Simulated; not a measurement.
# Ir (100): what the settings of a slab run do, part 2 of 2

How much do vacuum, thickness, mesh, cutoff and the like matter for a slab of Ir (100)? Settings are changed run by run, sound or not.

DFT PBEsol, scalar-relativistic, plane waves, PAW.

## Step 7: Changed: vacuum of 3 Å

The input, input.yaml:

```yaml
crystal:
  lattice:
    - [2.7083818992, 0.0, 0.0]
    - [0.0, 2.7083818992, 0.0]
    - [0.0, 0.0, 12.5755760347]
  atoms:
    - { symbol: Ir, position: [0.5, 0.5, 0.1192788303] }
    - { symbol: Ir, position: [0.0, 0.0, 0.2715672982] }
    - { symbol: Ir, position: [0.5, 0.5, 0.4238557661] }
    - { symbol: Ir, position: [0.0, 0.0, 0.5761442339] }
    - { symbol: Ir, position: [0.5, 0.5, 0.7284327018] }
    - { symbol: Ir, position: [0.0, 0.0, 0.8807211697] }
basis:
  ecutwfc: 420
kpoints:
  mp_grid: { grid: [13, 13, 1] }
hamiltonian:
  xc: pbesol
scf:
  occupations: { method: gaussian, width: 0.1 }
  max_iter: 73
output:
  forces: true
  stress: true
  eigenvalues: true
efield:
  axis: 3
  dipole_correction: true
  ramp_width: 0.04
```

On the command line:

```
$ dft run input.yaml --threads 1 --pin off --max-ram 2560MiB --backend cpu --events-out ev --progress --plain --runs-dir out
```

Log (excerpt; [...] marks lines left out):

```text
Warning: RAYON_NUM_THREADS=1 ignored (pool sized by the plan → 1); use --threads N
[...]
Pseudopotentials: kind: paw
Pseudopotential: Ir, paw, valence charge 17, recommended cutoff 420 eV (normal), Ir.paw
Functional definition: PBEsol
[...]
Crystal: 6 atoms, lattice volume = 92.246 Å³
Basis set: ecut = 420 eV, 1839 PW (Γ), exchange–correlation on 40×40×180 points (8 copies of the dense FFT grid, shifted against one another)
Bands: 62, of which v1, the nominal top of the filled ones, is band 51 counted from 1 (50 counted from 0)
Symmetry: 8 space group operations
k-points: 28 of 169
[...]
SCF iter   1: F=—  HF=-70792.376152 eV  |F-HF|=—  |Δ(HF+E_count)|=         —  Δρ=1.92e-2  dr2=4.06e0  ethr=1.77e-3  p=-0.000 e·Å  D=-1.28e-13 V/Å  ΔV_dip=0.00 eV  dr2_dipole=1.20e-8  V_vac-E_F(+/−)=-9.70/-6.85 eV  ⟨swp⟩=5.5  Hψ=5844  notcnv=0  defer=12
[...]
WARN: efield: at this solve's end the planar-averaged density reaches 1.39e0 e/Å³ inside the ramp window [0.9005, 0.0995] (bound 1e-5 e/Å³); the window's nearer edge stands 0.25 Å from this solve's nearest atom along the axis. Its work functions, free energy, forces, stress, dipole, [...]
E sigma→0 (E₀):  -70792.274631 eV
Entropy (-TS):   -0.022982 eV (-3.830 meV/atom)
Fermi energy:    23.114641 eV
Dipole field:    D = 0.001051 V/Å  (p = 0.000536 e·Å, saw-weighted, corrected)
Work function:   Φ+ = -9.4223 eV (in doubt: plateau slope 3.0e1 eV/Å)   Φ− = -6.5319 eV (in doubt: plateau slope 3.0e1 eV/Å)
Levels:          The Fermi level and band energies are counted from a zero that moves with the ramp; work functions are not
Vacuum region:   at the solve's end the planar-averaged density reaches 1.39e0 e/Å³ inside the ramp window [0.9005, 0.0995] (bound 1e-5 e/Å³)
[...]
--- Forces (eV/Å), atoms counted from 1 ---
  atom   1  Ir    -0.00000000     0.00000000    -0.46580001
  atom   2  Ir    -0.00000000     0.00000000    -0.93861983
  atom   3  Ir     0.00000000     0.00000000    -0.34833991
  atom   4  Ir    -0.00000000     0.00000000     0.34829476
  atom   5  Ir    -0.00000000     0.00000000     0.93860314
  atom   6  Ir     0.00000000     0.00000000     0.45418129
[...]
--- Stress (GPa, compression-positive) ---
       -8.660525       0.000000      -0.000000
        0.000000      -8.660525       0.000000
        0.000000       0.000000     -14.182437
  P = ⅓ Tr σ = -10.5012 GPa (-105.012 kbar)
--- Band table (eV; the first three rows and the last of 28) ---
[...]
```

It took 22 s on 1 thread of Arm Neoverse V1, shared host; peak memory 0.36 GiB.

Read from this run: work function -9.42 eV (top face), -6.53 eV (bottom face). The log marks the vacuum level as in doubt, so these levels are not sound.

## Step 8: Setting: occupations gaussian 0.5 eV

The input, input.yaml:

```yaml
crystal:
  lattice:
    - [2.7083818992, 0.0, 0.0]
    - [0.0, 2.7083818992, 0.0]
    - [0.0, 0.0, 24.5755760347]
  atoms:
    - { symbol: Ir, position: [0.5, 0.5, 0.305181046] }
    - { symbol: Ir, position: [0.0, 0.0, 0.3831086276] }
    - { symbol: Ir, position: [0.5, 0.5, 0.4610362092] }
    - { symbol: Ir, position: [0.0, 0.0, 0.5389637908] }
    - { symbol: Ir, position: [0.5, 0.5, 0.6168913724] }
    - { symbol: Ir, position: [0.0, 0.0, 0.694818954] }
basis:
  ecutwfc: 420
kpoints:
  mp_grid: { grid: [13, 13, 1] }
hamiltonian:
  xc: pbesol
scf:
  occupations: { method: gaussian, width: 0.5 }
output:
  forces: true
  stress: true
  eigenvalues: true
efield:
  axis: 3
  dipole_correction: true
  ramp_width: 0.04
```

On the command line:

```
$ dft run input.yaml --threads 1 --pin off --max-ram 2560MiB --backend cpu --events-out ev --progress --plain --runs-dir out
```

Log (excerpt; [...] marks lines left out):

```text
Warning: RAYON_NUM_THREADS=1 ignored (pool sized by the plan → 1); use --threads N
band count auto-derived: 64 (N_el = 102.0; filled up to band 51; 62 by the electrons, moments and atoms)
[...]
[... 3 set-up lines as earlier in the session ...]
[...]
Crystal: 6 atoms, lattice volume = 180.270 Å³
Basis set: ecut = 420 eV, 3591 PW (Γ), exchange–correlation on 40×40×360 points (8 copies of the dense FFT grid, shifted against one another)
Bands: 64, of which v1, the nominal top of the filled ones, is band 51 counted from 1 (50 counted from 0)
[... 1 set-up line as earlier in the session ...]
k-points: 28 of 169
[...]
Free energy (F): -70791.479113 eV
[...]
E sigma→0 (E₀):  -70791.053749 eV
Entropy (-TS):   -0.850726 eV (-141.788 meV/atom)
Fermi energy:    9.046565 eV
Dipole field:    D = -0.000000 V/Å  (p = -0.000000 e·Å, saw-weighted, corrected)
Work function:   Φ+ = 5.6488 eV   Φ− = 5.6488 eV
Levels:          The Fermi level and band energies are counted from a zero that moves with the ramp; work functions are not
[...]
--- Forces (eV/Å), atoms counted from 1 ---
  atom   1  Ir     0.00000000     0.00000000     0.96773231
  atom   2  Ir    -0.00000000     0.00000000    -0.96329330
  atom   3  Ir     0.00000000     0.00000000    -0.19242222
  atom   4  Ir     0.00000000     0.00000000     0.19242234
  atom   5  Ir    -0.00000000     0.00000000     0.96329311
  atom   6  Ir    -0.00000000     0.00000000    -0.96773218
[...]
--- Stress (GPa, compression-positive) ---
       -4.633423       0.000000       0.000000
        0.000000      -4.633423       0.000000
        0.000000       0.000000      -2.989575
  P = ⅓ Tr σ = -4.0855 GPa (-40.855 kbar)
--- Band table (eV; the first three rows and the last of 28) ---
[...]
```

Run time: 42 s. Hardware: 1 thread of Arm Neoverse V1, shared host; peak memory 0.49 GiB.

This gives work function 5.65 eV.

## Step 9: Changed: dipole correction along a

Edit input.yaml of step 8 so:

```diff
@@ -19,3 +19,3 @@
 scf:
-  occupations: { method: gaussian, width: 0.5 }
+  occupations: { method: gaussian, width: 0.1 }
 output:
@@ -25,3 +25,3 @@
 efield:
-  axis: 3
+  axis: 1
   dipole_correction: true
```

On the command line:

```
$ dft run input.yaml --threads 1 --pin off --max-ram 2560MiB --backend cpu --events-out ev --progress --plain --runs-dir out
```

Log (excerpt; [...] marks lines left out):

```text
[...]
SCF converged after 9 iterations
Free energy (F): -70791.094135 eV
[...]
E sigma→0 (E₀):  -70791.077287 eV
Entropy (-TS):   -0.033695 eV (-5.616 meV/atom)
Fermi energy:    9.030649 eV
Dipole field:    D = 0.000000 V/Å  (p = 0.000000 e·Å, saw-weighted, corrected)
Work function:   Φ+ = -3.4463 eV (in doubt: plateau slope 3.0e0 eV/Å)   Φ− = -3.4463 eV (in doubt: plateau slope 3.0e0 eV/Å)
Levels:          The Fermi level and band energies are counted from a zero that moves with the ramp; work functions are not
Vacuum region:   at the solve's end the planar-averaged density reaches 6.94e-1 e/Å³ inside the ramp window [0.3608, 0.1392] (bound 1e-5 e/Å³)
[...]
--- Forces (eV/Å), atoms counted from 1 ---
  atom   1  Ir    -0.00000441     0.00000000     1.02863592
  atom   2  Ir    -0.00000439     0.00000000    -0.95120351
  atom   3  Ir    -0.00000440     0.00000000    -0.33213784
  atom   4  Ir    -0.00000438     0.00000000     0.33213801
  atom   5  Ir    -0.00000438     0.00000000     0.95120319
  atom   6  Ir    -0.00000440     0.00000000    -1.02863548
[...]
--- Stress (GPa, compression-positive) ---
       -5.446559       0.000000      -0.000000
        0.000000      -5.446558       0.000000
       -0.000000       0.000000      -3.331818
  P = ⅓ Tr σ = -4.7416 GPa (-47.416 kbar)
--- Band table (eV; the first three rows and the last of 49) ---
[...]
```

It took 72 s on 1 thread of Arm Neoverse V1, shared host; peak memory 0.6 GiB.

Read from this run: work function -3.45 eV. The log marks the vacuum level as in doubt, so these levels are not sound.

## Step 10: Try: vacuum of 5 Å

The input, input.yaml:

```yaml
crystal:
  lattice:
    - [2.7083818992, 0.0, 0.0]
    - [0.0, 2.7083818992, 0.0]
    - [0.0, 0.0, 14.5755760347]
  atoms:
    - { symbol: Ir, position: [0.5, 0.5, 0.1715198078] }
    - { symbol: Ir, position: [0.0, 0.0, 0.3029118847] }
    - { symbol: Ir, position: [0.5, 0.5, 0.4343039616] }
    - { symbol: Ir, position: [0.0, 0.0, 0.5656960384] }
    - { symbol: Ir, position: [0.5, 0.5, 0.6970881153] }
    - { symbol: Ir, position: [0.0, 0.0, 0.8284801922] }
basis:
  ecutwfc: 420
kpoints:
  mp_grid: { grid: [13, 13, 1] }
hamiltonian:
  xc: pbesol
scf:
  occupations: { method: gaussian, width: 0.1 }
output:
  forces: true
  stress: true
  eigenvalues: true
efield:
  axis: 3
  dipole_correction: true
  ramp_width: 0.04
```

On the command line:

```
$ dft run input.yaml --threads 1 --pin off --max-ram 2560MiB --backend cpu --events-out ev --progress --plain --runs-dir out
```

Log (excerpt; [...] marks lines left out):

```text
Warning: RAYON_NUM_THREADS=1 ignored (pool sized by the plan → 1); use --threads N
[...]
[... 3 set-up lines as earlier in the session ...]
[...]
Crystal: 6 atoms, lattice volume = 106.917 Å³
Basis set: ecut = 420 eV, 2141 PW (Γ), exchange–correlation on 40×40×200 points (8 copies of the dense FFT grid, shifted against one another)
Bands: 62, of which v1, the nominal top of the filled ones, is band 51 counted from 1 (50 counted from 0)
[... 1 set-up line as earlier in the session ...]
k-points: 28 of 169
[...]
SCF iter   1: F=—  HF=-70791.218315 eV  |F-HF|=—  |Δ(HF+E_count)|=         —  Δρ=1.70e-2  dr2=4.66e0  ethr=1.77e-3  p=-0.000 e·Å  D=-7.37e-14 V/Å  ΔV_dip=0.00 eV  dr2_dipole=8.20e-7  V_vac-E_F(+/−)=4.00/4.00 eV  ⟨swp⟩=6.2  Hψ=6282  notcnv=0  defer=2
[...]
WARN: efield: at this solve's end the planar-averaged density reaches 8.06e-2 e/Å³ inside the ramp window [0.9114, 0.0886] (bound 1e-5 e/Å³); the window's nearer edge stands 1.21 Å from this solve's nearest atom along the axis. Its work functions, free energy, forces, stress, dipole, [...]
E sigma→0 (E₀):  -70791.105109 eV
Entropy (-TS):   -0.031352 eV (-5.225 meV/atom)
Fermi energy:    19.102155 eV
Dipole field:    D = -0.000006 V/Å  (p = -0.000003 e·Å, saw-weighted, corrected)
Work function:   Φ+ = 4.5876 eV (in doubt: plateau slope 8.3e0 eV/Å)   Φ− = 4.5875 eV (in doubt: plateau slope 8.3e0 eV/Å)
Levels:          The Fermi level and band energies are counted from a zero that moves with the ramp; work functions are not
Vacuum region:   at the solve's end the planar-averaged density reaches 8.06e-2 e/Å³ inside the ramp window [0.9114, 0.0886] (bound 1e-5 e/Å³)
[...]
--- Forces (eV/Å), atoms counted from 1 ---
  atom   1  Ir     0.00000000     0.00000000     0.96434342
  atom   2  Ir    -0.00000000    -0.00000000    -0.95148536
  atom   3  Ir    -0.00000000     0.00000000    -0.31447721
  atom   4  Ir     0.00000000     0.00000000     0.31447734
  atom   5  Ir     0.00000000    -0.00000000     0.95148516
  atom   6  Ir    -0.00000000     0.00000000    -0.96433741
[...]
--- Stress (GPa, compression-positive) ---
       -9.061933      -0.000000       0.000000
       -0.000000      -9.061933      -0.000000
        0.000000      -0.000000      -6.186332
  P = ⅓ Tr σ = -8.1034 GPa (-81.034 kbar)
--- Band table (eV; the first three rows and the last of 28) ---
[...]
```

Wall time 22 s (1 thread of Arm Neoverse V1, shared host); peak memory 0.38 GiB.

This gives work function 4.59 eV. The log marks the vacuum level as in doubt, so these levels are not sound.

## Step 11: Changed: field of 4.0 V/Å along c

The input, input.yaml:

```yaml
crystal:
  lattice:
    - [2.7083818992, 0.0, 0.0]
    - [0.0, 2.7083818992, 0.0]
    - [0.0, 0.0, 24.5755760347]
  atoms:
    - { symbol: Ir, position: [0.5, 0.5, 0.305181046] }
    - { symbol: Ir, position: [0.0, 0.0, 0.3831086276] }
    - { symbol: Ir, position: [0.5, 0.5, 0.4610362092] }
    - { symbol: Ir, position: [0.0, 0.0, 0.5389637908] }
    - { symbol: Ir, position: [0.5, 0.5, 0.6168913724] }
    - { symbol: Ir, position: [0.0, 0.0, 0.694818954] }
basis:
  ecutwfc: 420
kpoints:
  mp_grid: { grid: [13, 13, 1] }
hamiltonian:
  xc: pbesol
scf:
  occupations: { method: gaussian, width: 0.1 }
  max_iter: 62
output:
  forces: true
  stress: true
  eigenvalues: true
efield:
  axis: 3
  dipole_correction: true
  ramp_width: 0.04
  amplitude: 4.0
```

On the command line:

```
$ dft run input.yaml --threads 1 --pin off --max-ram 2560MiB --backend cpu --events-out ev --progress --plain --runs-dir out
```

Log (excerpt; [...] marks lines left out):

```text
Warning: RAYON_NUM_THREADS=1 ignored (pool sized by the plan → 1); use --threads N
[...]
[... 3 set-up lines as earlier in the session ...]
[...]
Crystal: 6 atoms, lattice volume = 180.270 Å³
Basis set: ecut = 420 eV, 3591 PW (Γ), exchange–correlation on 40×40×360 points (8 copies of the dense FFT grid, shifted against one another)
Bands: 62, of which v1, the nominal top of the filled ones, is band 51 counted from 1 (50 counted from 0)
[... 1 set-up line as earlier in the session ...]
k-points: 28 of 169
[...]
SCF iter   1: F=—  HF=-70797.530738 eV  |F-HF|=—  |Δ(HF+E_count)|=         —  Δρ=5.55e-2  dr2=1.35e2  ethr=3.10e-3  p=2.230 e·Å  D=2.24e0 V/Å  ΔV_dip=-55.00 eV  dr2_dipole=7.33e1  V_vac-E_F(+/−)=26.97/3.98 eV  ⟨swp⟩=12.8  Hψ=10962  notcnv=0  defer=9
[...]
WARN: efield: at this solve's end the planar-averaged density reaches 2.76e-3 e/Å³ inside the ramp window [0.9393, 0.1706] (bound 1e-5 e/Å³); the window's nearer edge stands 3.31 Å from this solve's nearest atom along the axis. Its free energy, forces, stress, dipole, levels and responses [...]
E sigma→0 (E₀):  -70795.263712 eV
Entropy (-TS):   -0.031588 eV (-5.265 meV/atom)
Fermi energy:    8.503593 eV
Dipole field:    D = 2.114160 V/Å  (p = 2.106200 e·Å, saw-weighted, corrected)
Work function:   not extracted (applied field tilts the vacuum); planar V_es + V_field profile in the machine report
Levels:          The Fermi level and band energies are counted from a zero that moves with the ramp; work functions are not
Vacuum region:   at the solve's end the planar-averaged density reaches 2.76e-3 e/Å³ inside the ramp window [0.9393, 0.1706] (bound 1e-5 e/Å³)
[...]
--- Forces (eV/Å), atoms counted from 1 ---
  atom   1  Ir     0.00000000     0.00000000     0.78948082
  atom   2  Ir    -0.00000000     0.00000000    -1.01271769
  atom   3  Ir    -0.00000000     0.00000000    -0.28215636
  atom   4  Ir     0.00000000     0.00000000     0.41426012
  atom   5  Ir     0.00000000     0.00000000     0.92017677
  atom   6  Ir    -0.00000000     0.00000000    -0.74073937
[...]
--- Stress (GPa, compression-positive) ---
       -1.757404       0.000000       0.000000
        0.000000      -1.757404       0.000000
        0.000000       0.000000      -0.386678
  P = ⅓ Tr σ = -1.3005 GPa (-13.005 kbar)
--- Band table (eV; the first three rows and the last of 28) ---
[...]
```

Wall time 72 s (1 thread of Arm Neoverse V1, shared host); peak memory 0.47 GiB.

## Step 12: All changes side by side

The summary covers parts 1 to 2.

| change | outcome | SCF cycles | time | ΔE (meV/atom) | Δγ (J/m²) | Δφ, top face (eV) | largest force (eV/Å) |
| --- | --- | --- | --- | --- | --- | --- | --- |
| base run | converged | 9 | 40 s | 0 | 0 | 0 | 1.029 |
| isolated along c | converged with warnings | 9 | 55 s | 0.0 | 0.000 | 0.00 | 1.029 |
| functional PBE | converged with warnings | 9 | 58 s |  |  | -0.12 | 0.952 |
| at most 5 SCF cycles | not converged | 5 | 45 s |  |  |  |  |
| the slab 1 repeat of the bulk cell thinner | converged with warnings | 8 | 40 s | +110.3 | +0.033 | -0.01 | 1.227 |
| vacuum of 3 Å | converged with warnings | 14 | 22 s | -199.6 | -1.308 | -15.10 | 0.939 |
| occupations gaussian 0.5 eV | converged | 9 | 42 s | +3.9 | +0.026 | -0.02 | 0.968 |
| dipole correction along a | converged with warnings | 9 | 72 s | 0.0 | 0.000 | -9.12 | 1.029 |
| vacuum of 5 Å | converged with warnings | 9 | 22 s | -4.6 | -0.030 | -1.09 | 0.964 |
| field of 4.0 V/Å along c | converged with warnings | 11 | 72 s | -697.7 |  |  | 1.013 |

Changes count from the base run, and γ keeps the base's bulk energy; total energies of different functionals are not compared. No result came from: at most 5 SCF cycles. The surface energy moves most with vacuum of 3 Å (-1.308 J/m²). The work function is most disturbed by vacuum of 3 Å (-15.10 eV). A run that converges on a poor setting still gives a wrong number; convergence of the SCF says nothing on that.
